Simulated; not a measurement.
## BiTe: relaxation of cell and atoms with PBEsol

The system is BiTe.

```
Bi Te
1.0
     2.42271    1.39875    3.31729
    -2.42271    1.39875    3.31729
     0.00000   -2.79750    3.31729
Bi Te
1 1
Direct
  0.50000 0.50000 0.50000
  0.00000 0.00000 0.00000
```

The cell comes from a database or a generator and needn't be the stable form of this composition.

```json
{"Program": "unnamed code", "Task": "relaxation of cell and atoms", "Functional": "PBEsol", "Potentials or basis": "built-in PAW", "Cutoff": "420 eV (not typed: the program's choice for these potentials)", "k mesh": "7 × 7 × 7", "Occupations": "fermi-dirac, width 0.05 eV", "Spin": "no spin polarisation", "Target pressure": "30 GPa", "Target pressure (GPa)": "30"}
```

* Relaxed volume: 22.09 Å³/atom
* Relaxed cell: a = 3.535 Å, b = 3.535 Å, c = 3.535 Å, α = 90.00°, β = 90.00°, γ = 90.00°
* Space group after relaxing (to 0.05 Å): Pm-3m (No. 221)
* Energy change on relaxing (the enthalpy is what falls): +569.3 meV/atom
* Ionic steps: 14
* Pressure after relaxing: 30.0 GPa
* Band gap on the k mesh: none (metal or under the smearing width)

Step by step:
| step | energy change (eV) | largest force (eV/Å) | volume (Å³) |
| --- | --- | --- | --- |
| 1 | 0.0000 | 0.0000 | 67.45 |
| 2 | 0.1019 | 0.0000 | 58.04 |
| 3 | 0.6656 | 0.0000 | 51.08 |
| 4 | 1.0589 | 0.0000 | 47.97 |
| 5 | 1.1225 | 0.0000 | 46.78 |
| 6 | 1.1527 | 0.0000 | 45.76 |
| 7 | 1.2262 | 0.0000 | 44.59 |
| 8 | 1.2616 | 0.0000 | 43.80 |
| 9 | 1.2230 | 0.0000 | 43.79 |
| 10 | 1.1842 | 0.0000 | 43.95 |
| 11 | 1.1351 | 0.0000 | 44.20 |
| 12 | 1.1368 | 0.0000 | 44.19 |
| 13 | 1.1372 | 0.0000 | 44.19 |
| 14 | 1.1385 | 0.0000 | 44.19 |

Final structure:
```cif
data_structure
_symmetry_space_group_name_H-M 'P 1'
_symmetry_Int_Tables_number 1
_cell_length_a 3.5354
_cell_length_b 3.5354
_cell_length_c 3.5354
_cell_angle_alpha 89.996
_cell_angle_beta 89.996
_cell_angle_gamma 89.996
_cell_volume 44.19
loop_
_atom_site_label
_atom_site_type_symbol
_atom_site_fract_x
_atom_site_fract_y
_atom_site_fract_z
_atom_site_occupancy
Bi1 Bi 0.50000 0.50000 0.50000 1
Te1 Te 0.00000 0.00000 0.00000 1
```

Levels at points of the mesh, in eV from the Fermi level:
```csv
k point,band 12,band 13,band 14,band 15,band 16,band 17,band 18,band 19
"(0.00, 0.00, 0.00)",-7.49,-3.54,-3.54,-3.54,2.35,2.35,6.32,6.32
```

It took 34 s on 2 threads of Intel(R) Xeon(R) Platinum 8259CL CPU @ 2.50GHz (Skylake/Cascade Lake), on a shared host, peak memory 0.44 GiB.

Caveat: the volume moved by over 15 %; the plane-wave basis is chosen anew once the cell has moved, so the energies of steps on either side of that aren't comparable; spin-orbit coupling is left out, which moves the levels of the heavy elements; the PAW data sets come from PBE, with cores solved anew for the run's functional, which leaves a small shift of forces and pressure.
